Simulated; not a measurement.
**Be3N2: one atom moved over a plane**

This session takes Be3N2 and sets out to map the energy of atom 1 (Be) over a plane.

Program: an electronic-structure code. Level of theory: DFT PBE+D3(BJ), scalar-relativistic, plane waves, PAW. These are calculated values, not measurements.

3 further runs of the same task are left out: 2 that didn't finish, 1 set aside as unsound or not needed.

## 1. The starting structure

Symmetry: P-3m1, No. 164, trigonal system. Conventional cell: a = 2.818 Å, b = 2.818 Å, c = 4.667 Å, α = 90.00°, β = 90.00°, γ = 120.00°. Around Be (site symmetry -3m) lie 6 N at 2.01 Å and 6 Be at 2.31 Å. Be (site symmetry 3m) has 4 N at 1.69 to 1.85 Å as nearest neighbours. N (site symmetry 3m) has 7 Be at 1.69 to 2.01 Å as nearest neighbours.

Coordinates:

```cif
data_structure
_symmetry_space_group_name_H-M 'P 1'
_symmetry_Int_Tables_number 1
_cell_length_a 2.8178
_cell_length_b 2.8178
_cell_length_c 4.6670
_cell_angle_alpha 90.000
_cell_angle_beta 90.000
_cell_angle_gamma 120.000
_cell_volume 32.09
loop_
_atom_site_label
_atom_site_type_symbol
_atom_site_fract_x
_atom_site_fract_y
_atom_site_fract_z
_atom_site_occupancy
Be1 Be 0.00000 0.00000 0.00000 1
Be2 Be 0.66667 0.33333 0.64963 1
Be3 Be 0.33333 0.66667 0.35037 1
N1 N 0.33333 0.66667 0.74706 1
N2 N 0.66667 0.33333 0.25294 1
```

It goes back to an entry of the Materials Project, which need not be the stable form.

The cell is taken as given, not relaxed at this level.

## 2. Zero of energy

The reference gives a free energy of -1052.0409 eV, pressure -7.47 GPa, largest force 0.019 eV/Å and gap on the mesh 4.30 eV. It was computed beforehand with the settings of the runs below.

## 3. Setting up one atom moved over a plane

Atom 1 (Be) is moved by p along (1.000, 0.000, 0.000) and q along (0.000, 1.000, 0.000) (Å), all else fixed; its images in the other cells move with it. Points alike by symmetry are run once.

## 4. Point p = -0.600, q = -0.600

input.yaml reads:

```yaml
crystal:
  lattice:
    - [2.817777714, 0.0, 0.0]
    - [-1.408888857, 2.4402670826, 0.0]
    - [0.0, 0.0, 4.667022]
  atoms:
    - { symbol: Be, position: [-0.3358711217, -0.2458747259, 0.0] }
    - { symbol: Be, position: [0.6666666667, 0.3333333333, 0.649633] }
    - { symbol: Be, position: [0.3333333333, 0.6666666667, 0.350367] }
    - { symbol: "N", position: [0.3333333333, 0.6666666667, 0.747058] }
    - { symbol: "N", position: [0.6666666667, 0.3333333333, 0.252942] }
basis:
  ecutwfc: 420
kpoints:
  mp_grid: { grid: [9, 9, 6] }
hamiltonian:
  xc: pbe
  dispersion: d3bj
scf:
  occupations: { method: gaussian, width: 0.05 }
output:
  forces: true
  stress: true
  eigenvalues: true
```

On the command line:

```sh
$ dft run input.yaml --threads 1 --pin off --max-ram 1228MiB --backend cpu --events-out ev --progress --plain --runs-dir out
```

The program printed:

```text
Warning: RAYON_NUM_THREADS=1 ignored (pool sized by the plan → 1); use --threads N
Engine: dft, x86_64-unknown-linux-gnu
Pseudopotentials: kind: paw
Pseudopotential: Be, paw, valence charge 2, recommended cutoff 420 eV (normal), Be.paw
Pseudopotential: N, paw, valence charge 5, recommended cutoff 420 eV (normal), N.paw
Functional definition: PBE
  parameter kappa = 0.804
  parameter beta = 0.06672455060314922
  exchange = pbe_x(kappa = kappa, mu = beta*pi^2/3)
  correlation = pbe_c(beta = beta)
Crystal: 5 atoms, lattice volume = 32.091 Å³
Basis set: ecut = 420 eV, 627 PW (Γ), exchange–correlation on 40×40×64 points (8 copies of the dense FFT grid, shifted against one another)
Bands: 13, of which v1, the nominal top of the filled ones, is band 8 counted from 1 (7 counted from 0)
Symmetry: 1 space group operations
Space group: P1 (ITA 1), of the structure as read, at distance tolerance 3.2e-5 Å
k-points: 244 of 486 (time reversal used)
Non-local potential: Be, projectors of the file, l = 0: 2, l = 1: 2, l = 2: 1
Non-local potential: N, projectors of the file, l = 0: 2, l = 1: 2, l = 2: 1
PAW form: soft (Blöchl's): semilocal exchange-correlation on the pseudo side does not see the compensation charge
PAW one-centre angular grid: Be, 110 points (default); XC on 64 Gauss nodes
PAW one-centre angular grid: N, 110 points (default); XC on 64 Gauss nodes
Initial density: superposition of atomic densities (neutral atoms: chi_scale 0, normalization atom), corrected by the library's trained network
Initial wavefunctions: pseudopotential atomic-orbital guess
Functional: x = pbe(κ = 0.804, μ = 0.2195149727645171), c = pbe(β = 0.06672455060314922)
SCF iter   1: F=—  HF=-1051.346432 eV  |F-HF|=—  |Δ(HF+E_count)|=         —  Δρ=4.27e-3  dr2=8.09e-3  ethr=1.77e-3  ⟨swp⟩=5.8  Hψ=20204  notcnv=0
preconditioner: auto → none  [insulator: Δε(μ)=3.742 eV  Ē_g=15.117 eV  σ=0.050 eV  W_gap=1.00  n_scr=2 (ndim 8)  ℏωp=26.2 eV  f_vac=0.000  D(μ)=0.00/eV (n_scr^D=0)  ε∞_Penn≈4.0]
SCF iter   2: F=—  HF=-1051.344616 eV  |F-HF|=—  |Δ(HF+E_count)|=   1.82e-3  Δρ=1.76e-3  dr2=7.43e-4  ethr=5.06e-5  ⟨swp⟩=2.2  Hψ=6598  notcnv=0  defer=38
SCF iter   3: F=—  HF=-1051.344460 eV  |F-HF|=—  |Δ(HF+E_count)|=   1.57e-4  Δρ=7.77e-4  dr2=1.13e-4  ethr=4.65e-6  ⟨swp⟩=2.6  Hψ=4165  notcnv=0
automatic band count: iteration 3 solves 12 bands in place of 13: the levels show a gap, and the empty bands left out lie too high to hold charge; the band table lists the bands solved (type scf.n_extra_bands for more)
SCF iter   4: F=—  HF=-1051.344377 eV  |F-HF|=—  |Δ(HF+E_count)|=   8.26e-5  Δρ=1.28e-4  dr2=2.12e-6  ethr=7.07e-7  ⟨swp⟩=2.5  Hψ=4643  notcnv=0
SCF iter   5: F=—  HF=-1051.344411 eV  |F-HF|=—  |Δ(HF+E_count)|=   3.34e-5  Δρ=2.43e-5  dr2=1.15e-7  ethr=1.32e-8  ⟨swp⟩=2.1  Hψ=4710  notcnv=0
SCF iter   6: F=-1051.344411 eV  HF=-1051.344411 eV  |F-HF|=1.86e-10  |Δ(HF+E_count)|=   3.01e-8  Δρ=5.06e-6  dr2=4.92e-9  ethr=6.25e-10  ⟨swp⟩=5.0  Hψ=12968  notcnv=0
SCF 1 converged in 6 iterations: F = -1051.344411 eV  dr2 = 4.92e-9
SCF converged after 6 iterations
Free energy (F): -1051.344411 eV
Harris-Foulkes:  -1051.344411 eV  (|F-HF|=1.86e-10)
Internal energy: -1051.344411 eV  (E = F + TS)
E sigma→0 (E₀):  -1051.344411 eV
Fermi energy:    10.895622 eV
--- Per-component energies (eV) ---
  E_band       = 36.940768
  E_kinetic    = 339.241875
  E_local      = -397.275295  (includes V_loc(G=0)·N_el)
  E_nonlocal   = 106.608053
  E_hartree    = 126.749502
  E_xc         = -183.929991
  E_vxc        = -220.987428  (∫ρ·V_xc dr)
  E_paw        = -434.842014  (= ΣΔE_a)
  E_vpaw       = -44.144606  (= ΣTr[D̂ρ^β])
  E_aug_tail   = 0.000197  (compensation charges beyond the density's cutoff)
  E_ewald      = -606.383466
  E_disp       = -1.513271  (pairwise vdW)
  E_smearing   = -0.000000  (= −TS)
  E_closure    = -0.000000  (closes the sum)
  Σ components = -1051.344411   (vs F -1051.344411, Δ=0.00e0)
--- Forces (eV/Å), atoms counted from 1 ---
  atom   1  Be     2.47851764     1.57063064     2.24304558
  atom   2  Be     0.22549330    -0.47661929    -0.42215340
  atom   3  Be    -1.24020314    -0.39862002     1.79144602
  atom   4  N     -1.68138756    -0.46480988    -3.99227215
  atom   5  N      0.21755568    -0.23060618     0.37991641
  max |Σ_I F_I| component: 2.47e-5 eV/Å
--- Stress (GPa, compression-positive) ---
       12.391032      10.306651      -1.789623
       10.306688       3.116167       2.865666
       -1.789654       2.865581      31.743552
  P = ⅓ Tr σ = 15.7503 GPa (157.503 kbar)
--- Band table (eV; the first three rows and the last of 244) ---
  k-point 0: bands = ["-8.0697", "-5.8025", "0.8017", "6.8796", "7.1889", "8.1609", "8.7909", "9.0201", "14.8176", "15.3410", "18.4109", "19.1792"]
  k-point 1: bands = ["-7.9676", "-6.0340", "1.2345", "6.7995", "7.2121", "7.9546", "8.6246", "8.8303", "14.8588", "15.4766", "18.4105", "19.1310"]
  k-point 2: bands = ["-7.6743", "-6.5582", "2.2959", "6.0586", "7.3143", "7.7543", "8.2857", "8.6131", "14.7450", "15.9983", "18.3603", "19.1130"]
  k-point 243: bands = ["-6.0246", "-5.1000", "2.0338", "3.0049", "4.6952", "4.8619", "6.4479", "6.8445", "14.1747", "15.7057", "17.9351", "18.8247"]
```

Run time: 6.7 s. Hardware: 1 thread of an x86-64 CPU, shared host; peak memory 0.48 GiB.

## 5. Point p = -0.600, q = 0.000

input.yaml, as its differences from that of step 4:

```diff
@@ -6,3 +6,3 @@
   atoms:
-    - { symbol: Be, position: [-0.3358711217, -0.2458747259, 0.0] }
+    - { symbol: Be, position: [-0.2129337588, 0.0, 0.0] }
     - { symbol: Be, position: [0.6666666667, 0.3333333333, 0.649633] }
@@ -24 +24,5 @@
   eigenvalues: true
+  write_density: true
+  write_potential: true
+  elf: true
+  volumetric_format: npy
```

On the command line:

```sh
$ dft run input.yaml --threads 1 --pin off --max-ram 1228MiB --backend cpu --events-out ev --progress --plain --runs-dir out
```

The program printed:

```text
[... 31 lines left out ...]
SCF 1 converged in 6 iterations: F = -1051.873163 eV  dr2 = 2.23e-9
SCF converged after 6 iterations
Free energy (F): -1051.873163 eV
Harris-Foulkes:  -1051.873163 eV  (|F-HF|=1.52e-9)
Internal energy: -1051.873163 eV  (E = F + TS)
E sigma→0 (E₀):  -1051.873163 eV
Fermi energy:    11.079977 eV
--- Per-component energies (eV) ---
  E_band       = 39.181967
  E_kinetic    = 336.333021
  E_local      = -386.026687  (includes V_loc(G=0)·N_el)
  E_nonlocal   = 105.166081
  E_hartree    = 123.778964
  E_xc         = -183.344327
  E_vxc        = -220.297795  (∫ρ·V_xc dr)
  E_paw        = -434.271876  (= ΣΔE_a)
  E_vpaw       = -43.550451  (= ΣTr[D̂ρ^β])
  E_aug_tail   = 0.000192  (compensation charges beyond the density's cutoff)
  E_ewald      = -611.996834
  E_disp       = -1.511696  (pairwise vdW)
  E_smearing   = -0.000000  (= −TS)
  E_closure    = -0.000000  (closes the sum)
  Σ components = -1051.873163   (vs F -1051.873163, Δ=0.00e0)
--- Forces (eV/Å), atoms counted from 1 ---
  atom   1  Be     1.17246617     0.00000000    -0.00000000
  atom   2  Be    -0.56502646     0.45230991    -0.58713425
  atom   3  Be    -0.56502646    -0.45230991     0.58713425
  atom   4  N     -0.02120793    -0.37026670    -0.78277778
  atom   5  N     -0.02120793     0.37026670     0.78277778
  max |Σ_I F_I| component: 2.61e-6 eV/Å
--- Stress (GPa, compression-positive) ---
        8.704643       0.000000      -0.000000
        0.000000      -4.783454      -4.072677
       -0.000000      -4.072673       8.768605
  P = ⅓ Tr σ = 4.2299 GPa (42.299 kbar)
--- Band table (eV; the first three rows and the last of 140) ---
  k-point 0: bands = ["-8.0050", "-5.5852", "0.8606", "7.1786", "7.3011", "8.5332", "8.9498", "9.0787", "15.0498", "15.5449", "18.7459", "18.9514", "19.2998"]
  k-point 1: bands = ["-7.8966", "-5.8433", "1.3414", "7.1174", "7.3977", "8.1734", "8.7620", "8.8861", "15.3716", "15.4796", "18.5127", "19.0256", "19.3230"]
  k-point 2: bands = ["-7.5814", "-6.4211", "2.5370", "6.3324", "7.5550", "7.7132", "8.4867", "8.6738", "15.2471", "16.1264", "18.2625", "18.9587", "19.3684"]
  k-point 139: bands = ["-5.5919", "-5.3954", "2.7926", "2.9143", "4.7465", "4.8519", "5.9778", "7.7941", "15.1229", "15.5306", "18.0881", "18.2111", "20.0331"]
```

Run time: 5.7 s. Hardware: 1 thread of an x86-64 CPU, shared host; peak memory 0.43 GiB.

The maps below are laid out on this run's own conventional cell (a, b, c = 4.881, 2.818, 4.667 Å).

Density in a lattice plane of the grid's cell (edges 4.88 and 4.67 Å, at 0.000 of the third edge), which holds Be and N.

Values in e/Å³, 12 rows by 12 columns:
```
0.12 0.16 0.29 0.56 0.82 0.68 0.37 0.20 0.15 0.14 0.14 0.13
0.13 0.21 0.58 1.79 2.91 1.94 0.69 0.29 0.19 0.19 0.19 0.16
0.12 0.21 0.79 2.83 3.61 2.96 0.96 0.37 0.20 0.25 0.24 0.16
0.10 0.17 0.59 1.94 3.02 2.00 0.77 0.30 0.08 0.20 0.22 0.14
0.07 0.11 0.30 0.70 1.00 0.74 0.42 0.25 0.16 0.20 0.17 0.10
0.06 0.09 0.18 0.31 0.40 0.34 0.29 0.34 0.40 0.31 0.18 0.09
0.07 0.10 0.17 0.20 0.16 0.25 0.42 0.74 1.00 0.70 0.30 0.11
0.10 0.14 0.22 0.20 0.08 0.30 0.77 2.00 3.02 1.94 0.59 0.17
0.12 0.16 0.24 0.25 0.20 0.37 0.96 2.96 3.60 2.83 0.79 0.21
0.13 0.16 0.19 0.19 0.19 0.29 0.69 1.94 2.91 1.79 0.58 0.21
0.12 0.13 0.14 0.14 0.15 0.20 0.37 0.68 0.82 0.56 0.29 0.16
0.10 0.12 0.15 0.20 0.25 0.26 0.24 0.26 0.25 0.20 0.15 0.12
```
Columns run along the first of these edges and rows up along the second, over one cell in 12 and 12 even steps from the bottom left corner. Atoms in the plane (fractional): Be at (0.67, 0.65), Be at (0.33, 0.35), N at (0.33, 0.75), N at (0.67, 0.25).

ELF in the same plane.

Ten even steps from ' ' (0.00) to '@' (0.85):
```
    ..--==++**########++--::::..............    
  ..--++##%%%%@@@@@@@@%%##==::..................
....--**%%@@@@%%%%%%@@@@@@##==::................
....--**%%@@%%++--++%%@@@@%%++::......::::......
  ..--**%%@@**::  ::##@@@@%%==..    ....::......
  ..::++%%@@##==::==%%@@@@%%--        ........  
    ::==##%%%%%%##%%@@@@@@**..          ......  
    ..--**##%%@@@@@@@@%%##==..          ....    
      ::--++##%%@@%%##**==--::..............    
      ..::--==******++------++******==--::..    
      ..............::--==**##%%@@%%##++--::    
      ....          ..==##%%@@@@@@@@%%##**--..  
    ......          ..**@@@@@@%%##%%%%%%##==::  
    ........        --%%@@@@%%==::==##@@%%++::..
  ......::....    ..==%%@@@@##::  ::**@@%%**--..
........::::......::++%%@@@@%%++--++%%@@%%**--..
..................::==##@@@@@@%%%%%%@@@@%%**--..
  ..................::==##%%@@@@@@@@%%%%##++--..
      ..............::::--++########**++==--..  
      ....::::--====--::::::--====--::::....    
```
Columns run along the first of these edges and rows up along the second, over one cell in 24 and 20 even steps from the bottom left corner. Atoms in the plane (fractional): Be at (0.67, 0.65), Be at (0.33, 0.35), N at (0.33, 0.75), N at (0.67, 0.25).

Both are smooth fields of the valence electrons: close to the nuclei they are not physical.

The highest ELF values outside the cores: 0.88 on the N–Be line, 0.7 Å from N; 0.81 in the shell around N, 0.8 Å from N.

## 6. p = 0.000, q = -0.600

input.yaml, as its differences from that of step 5:

```diff
@@ -6,3 +6,3 @@
   atoms:
-    - { symbol: Be, position: [-0.2129337588, 0.0, 0.0] }
+    - { symbol: Be, position: [-0.1229373629, -0.2458747259, 0.0] }
     - { symbol: Be, position: [0.6666666667, 0.3333333333, 0.649633] }
@@ -24,5 +24 @@
   eigenvalues: true
-  write_density: true
-  write_potential: true
-  elf: true
-  volumetric_format: npy
```

On the command line:

```sh
$ dft run input.yaml --threads 1 --pin off --max-ram 1228MiB --backend cpu --events-out ev --progress --plain --runs-dir out
```

The program printed:

```text
Warning: RAYON_NUM_THREADS=1 ignored (pool sized by the plan → 1); use --threads N
Engine: dft, x86_64-unknown-linux-gnu
Pseudopotentials: kind: paw
Pseudopotential: Be, paw, valence charge 2, recommended cutoff 420 eV (normal), Be.paw
Pseudopotential: N, paw, valence charge 5, recommended cutoff 420 eV (normal), N.paw
Functional definition: PBE
  parameter kappa = 0.804
  parameter beta = 0.06672455060314922
  exchange = pbe_x(kappa = kappa, mu = beta*pi^2/3)
  correlation = pbe_c(beta = beta)
Crystal: 5 atoms, lattice volume = 32.091 Å³
Basis set: ecut = 420 eV, 627 PW (Γ), exchange–correlation on 40×40×64 points (8 copies of the dense FFT grid, shifted against one another)
Bands: 13, of which v1, the nominal top of the filled ones, is band 8 counted from 1 (7 counted from 0)
Symmetry: 2 space group operations
Space group: Cm (ITA 8), of the structure as read, at distance tolerance 3.2e-5 Å
k-points: 140 of 486 (time reversal used)
Non-local potential: Be, projectors of the file, l = 0: 2, l = 1: 2, l = 2: 1
Non-local potential: N, projectors of the file, l = 0: 2, l = 1: 2, l = 2: 1
PAW form: soft (Blöchl's): semilocal exchange-correlation on the pseudo side does not see the compensation charge
PAW one-centre angular grid: Be, 110 points (default); XC on 64 Gauss nodes
PAW one-centre angular grid: N, 110 points (default); XC on 64 Gauss nodes
Initial density: superposition of atomic densities (neutral atoms: chi_scale 0, normalization atom), corrected by the library's trained network
Initial wavefunctions: pseudopotential atomic-orbital guess
Functional: x = pbe(κ = 0.804, μ = 0.2195149727645171), c = pbe(β = 0.06672455060314922)
SCF iter   1: F=—  HF=-1051.849028 eV  |F-HF|=—  |Δ(HF+E_count)|=         —  Δρ=3.28e-3  dr2=7.60e-3  ethr=1.77e-3  ⟨swp⟩=5.7  Hψ=11356  notcnv=0
preconditioner: auto → none  [insulator: Δε(μ)=4.078 eV  Ē_g=15.057 eV  σ=0.050 eV  W_gap=1.00  n_scr=2 (ndim 8)  ℏωp=26.2 eV  f_vac=0.000  D(μ)=0.00/eV (n_scr^D=0)  ε∞_Penn≈4.0]
SCF iter   2: F=—  HF=-1051.847756 eV  |F-HF|=—  |Δ(HF+E_count)|=   1.27e-3  Δρ=1.36e-3  dr2=5.31e-4  ethr=4.75e-5  ⟨swp⟩=2.3  Hψ=3899  notcnv=0  defer=35
SCF iter   3: F=—  HF=-1051.847634 eV  |F-HF|=—  |Δ(HF+E_count)|=   1.22e-4  Δρ=6.51e-4  dr2=8.40e-5  ethr=3.32e-6  ⟨swp⟩=2.2  Hψ=2343  notcnv=0
automatic band count: iteration 3 solves 12 bands in place of 13: the levels show a gap, and the empty bands left out lie too high to hold charge; the band table lists the bands solved (type scf.n_extra_bands for more)
SCF iter   4: F=—  HF=-1051.847575 eV  |F-HF|=—  |Δ(HF+E_count)|=   5.90e-5  Δρ=2.91e-4  dr2=1.91e-5  ethr=5.25e-7  ⟨swp⟩=2.0  Hψ=2551  notcnv=0
SCF iter   5: F=—  HF=-1051.847557 eV  |F-HF|=—  |Δ(HF+E_count)|=   1.77e-5  Δρ=6.40e-5  dr2=8.12e-7  ethr=1.19e-7  ⟨swp⟩=2.8  Hψ=2761  notcnv=0
SCF iter   6: F=-1051.847557 eV  HF=-1051.847557 eV  |F-HF|=6.99e-9  |Δ(HF+E_count)|=   6.35e-7  Δρ=8.64e-6  dr2=1.39e-8  ethr=6.25e-10  ⟨swp⟩=5.3  Hψ=7893  notcnv=0
SCF 1 converged in 6 iterations: F = -1051.847557 eV  dr2 = 1.39e-8
SCF converged after 6 iterations
Free energy (F): -1051.847557 eV
Harris-Foulkes:  -1051.847557 eV  (|F-HF|=6.99e-9)
Internal energy: -1051.847557 eV  (E = F + TS)
E sigma→0 (E₀):  -1051.847557 eV
Fermi energy:    11.161956 eV
--- Per-component energies (eV) ---
  E_band       = 39.163580
  E_kinetic    = 336.379526
  E_local      = -386.154489  (includes V_loc(G=0)·N_el)
  E_nonlocal   = 105.184204
  E_hartree    = 123.807752
  E_xc         = -183.347684
  E_vxc        = -220.300336  (∫ρ·V_xc dr)
  E_paw        = -434.281290  (= ΣΔE_a)
  E_vpaw       = -43.561220  (= ΣTr[D̂ρ^β])
  E_aug_tail   = 0.000193  (compensation charges beyond the density's cutoff)
  E_ewald      = -611.924062
  E_disp       = -1.511707  (pairwise vdW)
  E_smearing   = -0.000000  (= −TS)
  E_closure    = 0.000000  (closes the sum)
  Σ components = -1051.847557   (vs F -1051.847557, Δ=0.00e0)
--- Forces (eV/Å), atoms counted from 1 ---
  atom   1  Be    -0.00000000     1.42058795    -0.93686344
  atom   2  Be     0.00000000    -1.02094804    -0.96305514
  atom   3  Be    -0.00000000    -0.14837128     0.21626326
  atom   4  N      0.00000000     0.35216424    -0.01505403
  atom   5  N      0.00000000    -0.60344616     1.69871295
  max |Σ_I F_I| component: 1.33e-5 eV/Å
--- Stress (GPa, compression-positive) ---
       -8.049787       0.000000       0.000000
        0.000000      11.632302       1.990705
        0.000000       1.990683       9.653813
  P = ⅓ Tr σ = 4.4121 GPa (44.121 kbar)
--- Band table (eV; the first three rows and the last of 140) ---
  k-point 0: bands = ["-8.0057", "-5.5842", "0.8600", "7.1633", "7.3215", "8.6046", "8.8029", "9.1211", "14.9403", "15.9291", "18.3007", "19.0585"]
  k-point 1: bands = ["-7.8971", "-5.8426", "1.3414", "7.2348", "7.2726", "8.1804", "8.7111", "8.9109", "15.1537", "15.9671", "18.2070", "19.0152"]
  k-point 2: bands = ["-7.5817", "-6.4208", "2.5396", "6.3669", "7.4130", "7.7934", "8.4917", "8.6670", "15.2606", "16.3750", "18.0931", "18.7999"]
  k-point 139: bands = ["-5.5776", "-5.4136", "2.4760", "3.0030", "4.4389", "5.3761", "6.3715", "7.4391", "14.7448", "15.8855", "16.5917", "18.9345"]
```

Run time: 4.2 s. Hardware: 1 thread of an x86-64 CPU, shared host; peak memory 0.43 GiB.

## 7. Point p = -0.600, q = -0.300

input.yaml, as its differences from that of step 6:

```diff
@@ -6,3 +6,3 @@
   atoms:
-    - { symbol: Be, position: [-0.1229373629, -0.2458747259, 0.0] }
+    - { symbol: Be, position: [-0.2744024402, -0.1229373629, 0.0] }
     - { symbol: Be, position: [0.6666666667, 0.3333333333, 0.649633] }
```

On the command line:

```sh
$ dft run input.yaml --threads 1 --pin off --max-ram 1228MiB --backend cpu --events-out ev --progress --plain --runs-dir out
```

The program printed:

```text
[... 32 lines left out ...]
SCF 1 converged in 6 iterations: F = -1051.730609 eV  dr2 = 2.59e-9
SCF converged after 6 iterations
Free energy (F): -1051.730609 eV
Harris-Foulkes:  -1051.730609 eV  (|F-HF|=2.36e-9)
Internal energy: -1051.730609 eV  (E = F + TS)
E sigma→0 (E₀):  -1051.730609 eV
Fermi energy:    11.112222 eV
--- Per-component energies (eV) ---
  E_band       = 38.529839
  E_kinetic    = 337.190180
  E_local      = -389.277126  (includes V_loc(G=0)·N_el)
  E_nonlocal   = 105.556066
  E_hartree    = 124.638664
  E_xc         = -183.512441
  E_vxc        = -220.495331  (∫ρ·V_xc dr)
  E_paw        = -434.435205  (= ΣΔE_a)
  E_vpaw       = -43.721233  (= ΣTr[D̂ρ^β])
  E_aug_tail   = 0.000195  (compensation charges beyond the density's cutoff)
  E_ewald      = -610.378801
  E_disp       = -1.512142  (pairwise vdW)
  E_smearing   = -0.000000  (= −TS)
  E_closure    = 0.000000  (closes the sum)
  Σ components = -1051.730609   (vs F -1051.730609, Δ=0.00e0)
--- Forces (eV/Å), atoms counted from 1 ---
  atom   1  Be     1.68679592     0.92943257     1.36784882
  atom   2  Be    -0.15024306     0.02665877    -0.22499166
  atom   3  Be    -0.97383892    -0.60212702     1.23168144
  atom   4  N     -0.79694314    -0.53267108    -2.37630840
  atom   5  N      0.23422552     0.17870509     0.00176556
  max |Σ_I F_I| component: 4.24e-6 eV/Å
--- Stress (GPa, compression-positive) ---
        9.714337       9.611249      -0.962253
        9.611236      -2.680236      -1.361589
       -0.962260      -1.361587      15.257492
  P = ⅓ Tr σ = 7.4305 GPa (74.305 kbar)
--- Band table (eV; the first three rows and the last of 244) ---
  k-point 0: bands = ["-8.0252", "-5.6430", "0.8402", "7.0728", "7.2770", "8.4963", "8.7796", "9.1075", "14.8743", "15.8470", "18.4768", "18.8886"]
  k-point 1: bands = ["-7.9182", "-5.8946", "1.3098", "7.1327", "7.2150", "8.1233", "8.6760", "8.9012", "15.0531", "15.8963", "18.3808", "18.9088"]
  k-point 2: bands = ["-7.6080", "-6.4595", "2.4752", "6.2885", "7.3408", "7.7925", "8.4357", "8.6512", "15.1294", "16.3036", "18.2778", "18.7694"]
  k-point 243: bands = ["-5.9679", "-4.9108", "2.0377", "3.1469", "4.6105", "4.9414", "6.5294", "7.2004", "14.2777", "16.3924", "17.8226", "18.6501"]
```

It took 6.6 s on 1 thread of an x86-64 CPU, shared host; peak memory 0.48 GiB.

(Continued in part 2 of 2.)
